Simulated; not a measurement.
# SrAlGeH: a line through an energy map, part 2 of 2

Aim: follow the energy of SrAlGeH (P3m1, No. 156; 4 atoms in the cell) along one coordinate, lattice constant a (and b), with the other held at lattice constant c = 5.326 Å.

DFT LDA, scalar-relativistic, plane waves, PAW.

### 6 Grid point (4.232 Å, 5.326 Å)

Contents of input.yaml:

```yaml
crystal:
  lattice:
    - [4.2318, 0.0, 0.0]
    - [-2.1159, 3.6648463037, 0.0]
    - [0.0, 0.0, 5.326]
  atoms:
    - { symbol: Sr, position: [0.3333333333, 0.6666666667, 0.0065853268] }
    - { symbol: Al, position: [0.0, 0.0, 0.4636708828] }
    - { symbol: Ge, position: [0.6666666667, 0.3333333333, 0.562602503] }
    - { symbol: H, position: [0.0, 0.0, 0.0963392873] }
basis:
  ecutwfc: 520.0
kpoints:
  mp_grid: { grid: [9, 9, 8] }
hamiltonian:
  xc: lda
  pseudopotentials: { kind: paw }
scf:
  occupations: { method: gaussian, width: 0.05 }
output:
  forces: true
  stress: true
  eigenvalues: true
```

On the command line:

```console
$ dft run input.yaml --threads 1 --pin off --max-ram 2048MiB --backend cpu --events-out ev --progress --plain --runs-dir out
```

Log, shortened:

```text
Warning: RAYON_NUM_THREADS=1 ignored (pool sized by the plan → 1); use --threads N
[...]
Pseudopotentials: kind: paw
Pseudopotential: Sr, paw, valence charge 10, recommended cutoff 420 eV (normal), Sr.paw
Pseudopotential: Al, paw, valence charge 3, recommended cutoff 420 eV (normal), Al.paw
Pseudopotential: Ge, paw, valence charge 14, recommended cutoff 420 eV (normal), Ge.paw
Pseudopotential: H, paw, valence charge 1, recommended cutoff 420 eV (normal), H.paw
Functional definition: SPW92
[...]
Crystal: 4 atoms, lattice volume = 82.600 Å³
Basis set: ecut = 520 eV, 2209 PW (Γ)
Bands: 18, of which v1, the nominal top of the filled ones, is band 14 counted from 1 (13 counted from 0)
Symmetry: 6 space group operations
Space group: P3m1 (ITA 156), of the structure as read, at distance tolerance 4.4e-5 Å
k-points: 81 of 648 (time reversal used)
[...]
SCF iter   7: F=-8190.600567 eV  HF=-8190.600567 eV  |F-HF|=2.50e-9  |Δ(HF+E_count)|=   1.56e-8  Δρ=2.93e-6  dr2=6.78e-9  ethr=3.57e-10  ⟨swp⟩=7.0  Hψ=7768  notcnv=0
[...]
SCF converged after 7 iterations
Free energy (F): -8190.600567 eV
[...]
E sigma→0 (E₀):  -8190.600567 eV
Fermi energy:    7.117790 eV
[...]
--- Forces (eV/Å), atoms counted from 1 ---
  atom   1  Sr    -0.00000000    -0.00000000    -0.06615374
  atom   2  Al    -0.00000000     0.00000000    -0.38523214
  atom   3  Ge     0.00000000    -0.00000000    -0.03529763
  atom   4  H      0.00000000    -0.00000000     0.48668620
[...]
--- Stress (GPa, compression-positive) ---
       -3.475506       0.000000      -0.000000
        0.000000      -3.475506      -0.000000
       -0.000000      -0.000000      -7.760028
  P = ⅓ Tr σ = -4.9037 GPa (-49.037 kbar)
--- Band table (eV; the first three rows and the last of 81) ---
  k-point 0: bands = ["-28.5241", "-16.8728", "-16.8728", "-16.8435", "-16.8412", "-16.8412", "-10.6269", "-10.4761", "-10.4761", "-2.9283", "2.2653", "4.9597", "6.4681", "6.4681", "8.2477", "10.0223", "10.0223", "10.9803"]
[...]
```

It took 30 s on 1 thread of Arm Neoverse N1, shared host; peak memory 0.4 GiB.

Energy on the map's scale: 66 meV/atom.

### 7 A run with other settings

input.yaml: that of step 6 with these lines changed.

```diff
@@ -17,7 +17,9 @@
   pseudopotentials: { kind: paw }
+  hubbard: { sites: [{ species: Al, l: p, u_eff: -5.0 }] }
 scf:
   occupations: { method: gaussian, width: 0.05 }
+  max_iter: 80
 output:
   forces: true
+  eigenvalues: true
   stress: true
-  eigenvalues: true
```

On the command line:

```console
$ dft run input.yaml --threads 1 --pin off --max-ram 2048MiB --backend cpu --events-out ev --progress --plain --runs-dir out
```

Log, shortened:

```text
Warning: RAYON_NUM_THREADS=1 ignored (pool sized by the plan → 1); use --threads N
Sr: projections on atomic orbitals take those of the free atom [Ar 3d10] 4s2 4p6 5s2, of charge +0.00 (hamiltonian.pseudopotentials.projection_atoms); the dataset's partial waves leave at most 2.8e-6 of an orbital's norm unspanned inside its sphere
Al: projections on atomic orbitals take those of the free atom [Ne] 3s2 3p1, of charge +0.00 (hamiltonian.pseudopotentials.projection_atoms); the dataset's partial waves leave at most 3.3e-8 of an orbital's norm unspanned inside its sphere
Ge: projections on atomic orbitals take those of the free atom [Ar] 3d10 4s2 4p2, of charge +0.00 (hamiltonian.pseudopotentials.projection_atoms); the dataset's partial waves leave at most 1.2e-6 of an orbital's norm unspanned inside its sphere
[...]
SCF converged after 8 iterations
Free energy (F): -8194.105332 eV
[...]
E sigma→0 (E₀):  -8194.105332 eV
Fermi energy:    6.917137 eV
[...]
--- Forces (eV/Å), atoms counted from 1 ---
  atom   1  Sr     0.00000000    -0.00000000    -0.03229279
  atom   2  Al    -0.00000000     0.00000000    -0.48551783
  atom   3  Ge     0.00000000    -0.00000000    -0.06021513
  atom   4  H      0.00000000    -0.00000000     0.57796498
[...]
--- Stress (GPa, compression-positive) ---
       -3.722013       0.000000      -0.000000
       -0.000000      -3.722013      -0.000000
       -0.000000      -0.000000      -8.619710
  P = ⅓ Tr σ = -5.3546 GPa (-53.546 kbar)
--- Band table (eV; the first three rows and the last of 81) ---
  k-point 0: bands = ["-28.5583", "-17.0792", "-17.0792", "-17.0542", "-17.0502", "-17.0502", "-10.6618", "-10.5139", "-10.5139", "-2.9592", "2.1077", "4.8091", "6.2960", "6.2960", "8.1603", "9.8271", "9.8271", "10.8415"]
[...]
Occupation matrices written to <dir>
```

Wall time 40 s (1 thread of Arm Neoverse N1, shared host); peak memory 0.46 GiB.

### 8 Checking the result

The run converged and reported no error. Convergence says nothing about whether the input makes sense.

In the input, hamiltonian.hubbard.sites is [{species: Al, l: p, u_eff: -5.0}]. The Hubbard parameter is far from any physical value.

The way back: delete hamiltonian.hubbard.sites.

| run | ending | energy change | pressure (GPa) | gap (eV) | force (eV/Å) | cycles | time |
| --- | --- | --- | --- | --- | --- | --- | --- |
| step 6 | converged | 0 | -4.9 | 0.72 | 0.49 | 7 | 30 s |
| altered | converged | -876.2 meV/atom (U changed: no physical gain or loss) | -5.4 | 0.60 | 0.58 | 8 | 40 s |

Changing the Hubbard U moves the energy by -876.2 meV/atom, and the pressure goes from -4.9 to -5.4 GPa, the gap on the mesh goes from 0.72 to 0.60 eV and the largest force goes from 0.49 to 0.58 eV/Å. The U term adds an energy of its own, so the shift says nothing about which run is better. Cost: 8 SCF cycles against 7.

### 9 The run at (4.274 Å, 5.326 Å)

input.yaml: that of step 6 with these lines changed.

```diff
@@ -2,4 +2,4 @@
   lattice:
-    - [4.2318, 0.0, 0.0]
-    - [-2.1159, 3.6648463037, 0.0]
+    - [4.2737, 0.0, 0.0]
+    - [-2.13685, 3.7011327682, 0.0]
     - [0.0, 0.0, 5.326]
```

On the command line:

```console
$ dft run input.yaml --threads 1 --pin off --max-ram 2048MiB --backend cpu --events-out ev --progress --plain --runs-dir out
```

Log, shortened:

```text
Warning: RAYON_NUM_THREADS=1 ignored (pool sized by the plan → 1); use --threads N
[...]
[... 6 set-up lines as earlier in the session ...]
[...]
Crystal: 4 atoms, lattice volume = 84.244 Å³
Basis set: ecut = 520 eV, 2257 PW (Γ)
Bands: 18, of which v1, the nominal top of the filled ones, is band 14 counted from 1 (13 counted from 0)
[... 2 set-up lines as earlier in the session ...]
k-points: 81 of 648 (time reversal used)
[...]
SCF iter   7: F=-8190.557722 eV  HF=-8190.557722 eV  |F-HF|=4.69e-9  |Δ(HF+E_count)|=   1.44e-8  Δρ=3.35e-6  dr2=8.38e-9  ethr=3.57e-10  ⟨swp⟩=7.1  Hψ=7750  notcnv=0
[...]
SCF converged after 7 iterations
Free energy (F): -8190.557722 eV
[...]
E sigma→0 (E₀):  -8190.557722 eV
Fermi energy:    6.902551 eV
[...]
--- Forces (eV/Å), atoms counted from 1 ---
  atom   1  Sr     0.00000000    -0.00000000    -0.06109944
  atom   2  Al     0.00000000     0.00000000    -0.38343878
  atom   3  Ge     0.00000000    -0.00000000    -0.04574528
  atom   4  H      0.00000000    -0.00000000     0.49028451
[...]
--- Stress (GPa, compression-positive) ---
       -4.848065       0.000000      -0.000000
        0.000000      -4.848065       0.000000
       -0.000000       0.000000      -7.833737
  P = ⅓ Tr σ = -5.8433 GPa (-58.433 kbar)
--- Band table (eV; the first three rows and the last of 81) ---
  k-point 0: bands = ["-28.7568", "-17.0770", "-17.0770", "-17.0459", "-17.0451", "-17.0451", "-10.8514", "-10.7094", "-10.7094", "-3.0221", "2.1206", "4.8397", "6.2493", "6.2493", "7.9141", "9.7831", "9.7831", "10.7282"]
[...]
```

It took 32 s on 1 thread of Arm Neoverse N1, shared host; peak memory 0.41 GiB.

On the map this point reads 77 meV/atom.

### 10 Grid point (4.316 Å, 5.326 Å)

input.yaml: that of step 9 with these lines changed.

```diff
@@ -2,4 +2,4 @@
   lattice:
-    - [4.2737, 0.0, 0.0]
-    - [-2.13685, 3.7011327682, 0.0]
+    - [4.3156, 0.0, 0.0]
+    - [-2.1578, 3.7374192326, 0.0]
     - [0.0, 0.0, 5.326]
```

On the command line:

```console
$ dft run input.yaml --threads 1 --pin off --max-ram 2048MiB --backend cpu --events-out ev --progress --plain --runs-dir out
```

Log, shortened:

```text
Warning: RAYON_NUM_THREADS=1 ignored (pool sized by the plan → 1); use --threads N
[...]
[... 6 set-up lines as earlier in the session ...]
[...]
Crystal: 4 atoms, lattice volume = 85.904 Å³
Basis set: ecut = 520 eV, 2263 PW (Γ)
Bands: 18, of which v1, the nominal top of the filled ones, is band 14 counted from 1 (13 counted from 0)
[... 2 set-up lines as earlier in the session ...]
k-points: 81 of 648 (time reversal used)
[...]
SCF iter   7: F=-8190.501029 eV  HF=-8190.501029 eV  |F-HF|=9.15e-9  |Δ(HF+E_count)|=   1.22e-8  Δρ=4.29e-6  dr2=1.27e-8  ethr=3.57e-10  ⟨swp⟩=7.0  Hψ=7712  notcnv=0
[...]
SCF converged after 7 iterations
Free energy (F): -8190.501029 eV
[...]
E sigma→0 (E₀):  -8190.501029 eV
Fermi energy:    6.692645 eV
[...]
--- Forces (eV/Å), atoms counted from 1 ---
  atom   1  Sr    -0.00000000    -0.00000000    -0.05691996
  atom   2  Al    -0.00000000     0.00000000    -0.38666501
  atom   3  Ge     0.00000000    -0.00000000    -0.05156478
  atom   4  H      0.00000000    -0.00000000     0.49515102
[...]
--- Stress (GPa, compression-positive) ---
       -6.069760       0.000000      -0.000000
        0.000000      -6.069760       0.000000
       -0.000000       0.000000      -7.888572
  P = ⅓ Tr σ = -6.6760 GPa (-66.760 kbar)
--- Band table (eV; the first three rows and the last of 81) ---
  k-point 0: bands = ["-28.9853", "-17.2764", "-17.2764", "-17.2441", "-17.2441", "-17.2435", "-11.0720", "-10.9380", "-10.9380", "-3.1130", "1.9783", "4.7239", "6.0383", "6.0383", "7.5903", "9.5477", "9.5477", "10.4657"]
[...]
```

Wall time 33 s (1 thread of Arm Neoverse N1, shared host); peak memory 0.42 GiB.

On the map this point reads 91 meV/atom.

### 11 Results

The summary covers parts 1 to 2.

| lattice constant a (and b) (Å) | step | energy (meV/atom) | slope (meV/atom per Å) | pressure (GPa) | band gap on the k-mesh (eV) | largest force on an atom (eV/Å) |
| --- | --- | --- | --- | --- | --- | --- |
| 4.064 | 3 | 65 | −222 | 0.1 | 0.52 | 0.488 |
| 4.106 | – | 58 | −99 | −1.3 | 0.59 | 0.485 |
| 4.148 | 4 | 57 | 13 | −2.7 | 0.65 | 0.484 |
| 4.190 | 5 | 59 | 117 | −3.8 | 0.70 | 0.485 |
| 4.232 | 6 | 66 | 212 | −4.9 | 0.72 | 0.487 |
| 4.274 | 9 | 77 | 298 | −5.8 | 0.73 | 0.490 |
| 4.316 | 10 | 91 | 377 | −6.7 | 0.72 | 0.495 |

Energies count from the relaxed crystal. Rows without a step come from runs not printed here or follow by symmetry. Slopes come from the forces (and the stress, where the cell changes), not from differences of energies.

| run | outcome |
| --- | --- |
| step 7, run with hubbard.sites [{species: Al, l: p, u_eff: -5.0}] (against step 6) | converged, 8 SCF cycles; not a sound result |

In words: The lowest point of the line is at 4.148 Å, 57 meV/atom from the zero. Energies and slopes round the minimum, fitted together, put the minimum at 4.1428 Å, with a curvature of about 2600 meV/atom per Å². The highest point computed, at 4.316 Å, lies 35 meV/atom above the lowest. This is one cut through a surface in two coordinates; the map's lowest point lies off it.
